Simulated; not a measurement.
# Be3N2: a sublattice displacement scan, part 2 of 2

The task, for Be3N2: map the energy as every N atom is pushed off its site.

DFT LDA, scalar-relativistic, plane waves, PAW. The steps go on from the part before.

## 8. x = 0.200 Å

The input, input.yaml:

```yaml
crystal:
  lattice:
    - [1.4198050555, 0.819724831, 4.8662156628]
    - [-1.4198050555, 0.819724831, 4.8662156628]
    - [0.0, -1.639449662, 4.8662156628]
  atoms:
    - { symbol: Be, position: [0.85900108, 0.85900108, 0.85900108] }
    - { symbol: Be, position: [0.31769456, 0.31769456, 0.31769456] }
    - { symbol: Be, position: [0.08880677, 0.08880677, 0.08880677] }
    - { symbol: "N", position: [0.2178625797, 0.2178625797, 0.2178625797] }
    - { symbol: "N", position: [0.7221348097, 0.7221348097, 0.7221348097] }
basis:
  ecutwfc: 420
kpoints:
  mp_grid: { grid: [9, 9, 9] }
hamiltonian:
  xc: lda
scf:
  occupations: { method: gaussian, width: 0.05 }
output:
  forces: true
  stress: true
  eigenvalues: true
```

On the command line:

```console
> dft run input.yaml --threads 1 --pin off --max-ram 1228MiB --backend cpu --events-out ev --progress --plain --runs-dir out
```

Log, cut to the lines that bear on the results:

```text
[...]
SCF converged after 6 iterations
Free energy (F): -1017.812614 eV
[...]
E sigma→0 (E₀):  -1017.812614 eV
Fermi energy:    9.296746 eV
[...]
--- Forces (eV/Å), atoms counted from 1 ---
  atom   1  Be     0.00000000    -0.00000000     0.68235845
  atom   2  Be     0.00000000     0.00000000     3.10837586
  atom   3  Be     0.00000000     0.00000000     1.25609235
  atom   4  N      0.00000000    -0.00000000    -4.39063074
  atom   5  N      0.00000000     0.00000000    -0.65615933
[...]
--- Stress (GPa, compression-positive) ---
       -4.755592       0.000000       0.000000
        0.000000      -4.755592       0.000000
        0.000000       0.000000       2.202136
  P = ⅓ Tr σ = -2.4363 GPa (-24.363 kbar)
--- Band table (eV; the first three rows and the last of 85) ---
  k-point 0: bands = ["-8.6233", "-6.2883", "0.0933", "6.3042", "6.3042", "6.9334", "7.9433", "7.9433", "13.5746", "15.9225", "15.9225", "15.9366"]
[...]
```

Run time: 6.3 s. Hardware: 1 thread of an Arm CPU, shared host; peak memory 0.33 GiB.

## 9. Point x = -0.150 Å

input.yaml, as its differences from that of step 8:

```diff
@@ -9,4 +9,4 @@
     - { symbol: Be, position: [0.08880677, 0.08880677, 0.08880677] }
-    - { symbol: "N", position: [0.2178625797, 0.2178625797, 0.2178625797] }
-    - { symbol: "N", position: [0.7221348097, 0.7221348097, 0.7221348097] }
+    - { symbol: "N", position: [0.1938877552, 0.1938877552, 0.1938877552] }
+    - { symbol: "N", position: [0.6981599852, 0.6981599852, 0.6981599852] }
 basis:
```

On the command line:

```console
> dft run input.yaml --threads 1 --pin off --max-ram 1228MiB --backend cpu --events-out ev --progress --plain --runs-dir out
```

Log, cut to the lines that bear on the results:

```text
Warning: RAYON_NUM_THREADS=1 ignored (pool sized by the plan → 1); use --threads N
[...]
[... 4 set-up lines as earlier in the session ...]
[...]
Crystal: 5 atoms, lattice volume = 33.981 Å³
Basis set: ecut = 420 eV, 671 PW (Γ), FFT grids on a1−a3, a2−a3, a3
Bands: 13, of which v1, the nominal top of the filled ones, is band 8 counted from 1 (7 counted from 0)
[... 2 set-up lines as earlier in the session ...]
k-points: 85 of 729 (time reversal used)
[...]
SCF iter   1: F=—  HF=-1018.042319 eV  |F-HF|=—  |Δ(HF+E_count)|=         —  Δρ=7.50e-3  dr2=1.86e-2  ethr=1.77e-3  ⟨swp⟩=5.7  Hψ=6856  notcnv=0
[...]
SCF iter   6: F=-1018.035105 eV  HF=-1018.035105 eV  |F-HF|=3.22e-9  |Δ(HF+E_count)|=   4.18e-8  Δρ=7.19e-6  dr2=8.45e-9  ethr=6.25e-10  ⟨swp⟩=4.8  Hψ=4135  notcnv=0
[...]
SCF converged after 6 iterations
Free energy (F): -1018.035105 eV
[...]
E sigma→0 (E₀):  -1018.035105 eV
Fermi energy:    9.051881 eV
[...]
--- Forces (eV/Å), atoms counted from 1 ---
  atom   1  Be     0.00000000    -0.00000000    -0.34183060
  atom   2  Be     0.00000000    -0.00000000    -0.85227793
  atom   3  Be     0.00000000    -0.00000000    -2.15574344
  atom   4  N      0.00000000     0.00000000     2.70072330
  atom   5  N      0.00000000    -0.00000000     0.64914910
[...]
--- Stress (GPa, compression-positive) ---
       -8.613029       0.000000       0.000000
        0.000000      -8.613029       0.000000
        0.000000       0.000000       4.563501
  P = ⅓ Tr σ = -4.2209 GPa (-42.209 kbar)
--- Band table (eV; the first three rows and the last of 85) ---
  k-point 0: bands = ["-8.4838", "-6.4024", "0.1818", "6.5471", "6.5471", "7.2769", "7.5670", "7.5670", "13.7644", "15.5648", "15.9766", "15.9766"]
[...]
```

Run time: 6.5 s. Hardware: 1 thread of an Arm CPU, shared host; peak memory 0.33 GiB.

## 10. x = 0.100 Å

input.yaml, as its differences from that of step 9:

```diff
@@ -9,4 +9,4 @@
     - { symbol: Be, position: [0.08880677, 0.08880677, 0.08880677] }
-    - { symbol: "N", position: [0.1938877552, 0.1938877552, 0.1938877552] }
-    - { symbol: "N", position: [0.6981599852, 0.6981599852, 0.6981599852] }
+    - { symbol: "N", position: [0.2110126299, 0.2110126299, 0.2110126299] }
+    - { symbol: "N", position: [0.7152848599, 0.7152848599, 0.7152848599] }
 basis:
```

On the command line:

```console
> dft run input.yaml --threads 1 --pin off --max-ram 1228MiB --backend cpu --events-out ev --progress --plain --runs-dir out
```

Log, cut to the lines that bear on the results:

```text
Warning: RAYON_NUM_THREADS=1 ignored (pool sized by the plan → 1); use --threads N
[...]
[... 4 set-up lines as earlier in the session ...]
[...]
Crystal: 5 atoms, lattice volume = 33.981 Å³
Basis set: ecut = 420 eV, 671 PW (Γ), FFT grids on a1−a3, a2−a3, a3
Bands: 13, of which v1, the nominal top of the filled ones, is band 8 counted from 1 (7 counted from 0)
[... 2 set-up lines as earlier in the session ...]
k-points: 85 of 729 (time reversal used)
[...]
SCF iter   1: F=—  HF=-1018.173799 eV  |F-HF|=—  |Δ(HF+E_count)|=         —  Δρ=6.97e-3  dr2=1.58e-2  ethr=1.77e-3  ⟨swp⟩=5.7  Hψ=6840  notcnv=0
[...]
SCF iter   6: F=-1018.167566 eV  HF=-1018.167566 eV  |F-HF|=3.83e-9  |Δ(HF+E_count)|=   5.80e-8  Δρ=6.30e-6  dr2=6.68e-9  ethr=6.25e-10  ⟨swp⟩=4.8  Hψ=4180  notcnv=0
[...]
SCF converged after 6 iterations
Free energy (F): -1018.167566 eV
[...]
E sigma→0 (E₀):  -1018.167566 eV
Fermi energy:    9.241073 eV
[...]
--- Forces (eV/Å), atoms counted from 1 ---
  atom   1  Be     0.00000000    -0.00000000     0.30712953
  atom   2  Be     0.00000000     0.00000000     1.08793500
  atom   3  Be     0.00000000     0.00000000     0.81797619
  atom   4  N      0.00000000    -0.00000000    -1.87872200
  atom   5  N      0.00000000     0.00000000    -0.33429826
[...]
--- Stress (GPa, compression-positive) ---
       -6.264067       0.000000       0.000000
        0.000000      -6.264067      -0.000000
        0.000000      -0.000000      -6.779425
  P = ⅓ Tr σ = -6.4359 GPa (-64.359 kbar)
--- Band table (eV; the first three rows and the last of 85) ---
  k-point 0: bands = ["-8.5792", "-6.2875", "0.1075", "6.4323", "6.4323", "7.1421", "7.8382", "7.8382", "13.7487", "15.6367", "15.8761", "15.8761"]
[...]
```

Wall time 6.5 s (1 thread of an Arm CPU, shared host); peak memory 0.33 GiB.

## 11. Point x = -0.050 Å

input.yaml, as its differences from that of step 10:

```diff
@@ -9,4 +9,4 @@
     - { symbol: Be, position: [0.08880677, 0.08880677, 0.08880677] }
-    - { symbol: "N", position: [0.2110126299, 0.2110126299, 0.2110126299] }
-    - { symbol: "N", position: [0.7152848599, 0.7152848599, 0.7152848599] }
+    - { symbol: "N", position: [0.2007377051, 0.2007377051, 0.2007377051] }
+    - { symbol: "N", position: [0.7050099351, 0.7050099351, 0.7050099351] }
 basis:
```

On the command line:

```console
> dft run input.yaml --threads 1 --pin off --max-ram 1228MiB --backend cpu --events-out ev --progress --plain --runs-dir out
```

Log, cut to the lines that bear on the results:

```text
[...]
SCF converged after 6 iterations
Free energy (F): -1018.250539 eV
[...]
E sigma→0 (E₀):  -1018.250539 eV
Fermi energy:    9.128769 eV
[...]
--- Forces (eV/Å), atoms counted from 1 ---
  atom   1  Be     0.00000000    -0.00000000    -0.11368449
  atom   2  Be     0.00000000    -0.00000000    -0.40333827
  atom   3  Be     0.00000000    -0.00000000    -0.51939107
  atom   4  N      0.00000000     0.00000000     0.80092201
  atom   5  N      0.00000000     0.00000000     0.23551269
[...]
--- Stress (GPa, compression-positive) ---
       -7.968843       0.000000      -0.000000
        0.000000      -7.968843      -0.000000
       -0.000000      -0.000000      -5.231522
  P = ⅓ Tr σ = -7.0564 GPa (-70.564 kbar)
--- Band table (eV; the first three rows and the last of 85) ---
  k-point 0: bands = ["-8.5171", "-6.3403", "0.1421", "6.5405", "6.5405", "7.2964", "7.6665", "7.6665", "13.8289", "15.4802", "15.9041", "15.9041"]
[...]
```

Wall time 6.5 s (1 thread of an Arm CPU, shared host); peak memory 0.33 GiB.

## 12. Point x = 0.175 Å

input.yaml, as its differences from that of step 11:

```diff
@@ -9,4 +9,4 @@
     - { symbol: Be, position: [0.08880677, 0.08880677, 0.08880677] }
-    - { symbol: "N", position: [0.2007377051, 0.2007377051, 0.2007377051] }
-    - { symbol: "N", position: [0.7050099351, 0.7050099351, 0.7050099351] }
+    - { symbol: "N", position: [0.2161500923, 0.2161500923, 0.2161500923] }
+    - { symbol: "N", position: [0.7204223223, 0.7204223223, 0.7204223223] }
 basis:
```

On the command line:

```console
> dft run input.yaml --threads 1 --pin off --max-ram 1228MiB --backend cpu --events-out ev --progress --plain --runs-dir out
```

Log, cut to the lines that bear on the results:

```text
[...]
SCF converged after 6 iterations
Free energy (F): -1017.928562 eV
[...]
E sigma→0 (E₀):  -1017.928562 eV
Fermi energy:    9.285605 eV
[...]
--- Forces (eV/Å), atoms counted from 1 ---
  atom   1  Be     0.00000000    -0.00000000     0.57888614
  atom   2  Be     0.00000000     0.00000000     2.49207778
  atom   3  Be     0.00000000     0.00000000     1.17109038
  atom   4  N      0.00000000    -0.00000000    -3.66308882
  atom   5  N      0.00000000     0.00000000    -0.57893590
[...]
--- Stress (GPa, compression-positive) ---
       -5.150510       0.000000       0.000000
        0.000000      -5.150510       0.000000
        0.000000       0.000000      -0.916819
  P = ⅓ Tr σ = -3.7393 GPa (-37.393 kbar)
--- Band table (eV; the first three rows and the last of 85) ---
  k-point 0: bands = ["-8.6123", "-6.2853", "0.0964", "6.3393", "6.3393", "6.9920", "7.9198", "7.9198", "13.6267", "15.8479", "15.9057", "15.9057"]
[...]
```

Run time: 6.4 s. Hardware: 1 thread of an Arm CPU, shared host; peak memory 0.33 GiB.

## 13. The scan collected

All points in order; energies are free energies above the reference cell:

```
 x (Å)  ΔE (meV/cell)  force on the moved atoms (eV/Å)  pressure (GPa)  gap on the mesh (eV)
-0.200          442.6                            4.752            -1.8                  2.99
-0.150          241.0                            3.350            -4.2                  2.97
-0.100          104.5                            2.135            -6.0                  2.95
-0.050           25.6                            1.036            -7.1                  2.93
 0.000            0.0                           -0.011            -7.5                  2.89
 0.050           26.9                           -1.072            -7.3                  2.85
 0.100          108.5                           -2.213            -6.4                  2.81
 0.150          250.8                           -3.509            -4.8                  2.76
 0.175          347.5                           -4.242            -3.7                  2.73
 0.200          463.5                           -5.047            -2.4                  2.71
```

## 14. Summary of results

This closing draws on all 2 parts.

| quantity | value |
| --- | --- |
| force constant along x, over ±0.050 Å | 21.08 eV/Å² for the 2 moved atoms together |

In words: The restoring force grows by 21.08 eV/Å per Å near the site for the 2 atoms together, 10.54 on average. No sampled point lies below the undisturbed cell. The gap on the mesh stays between 2.71 and 2.99 eV.
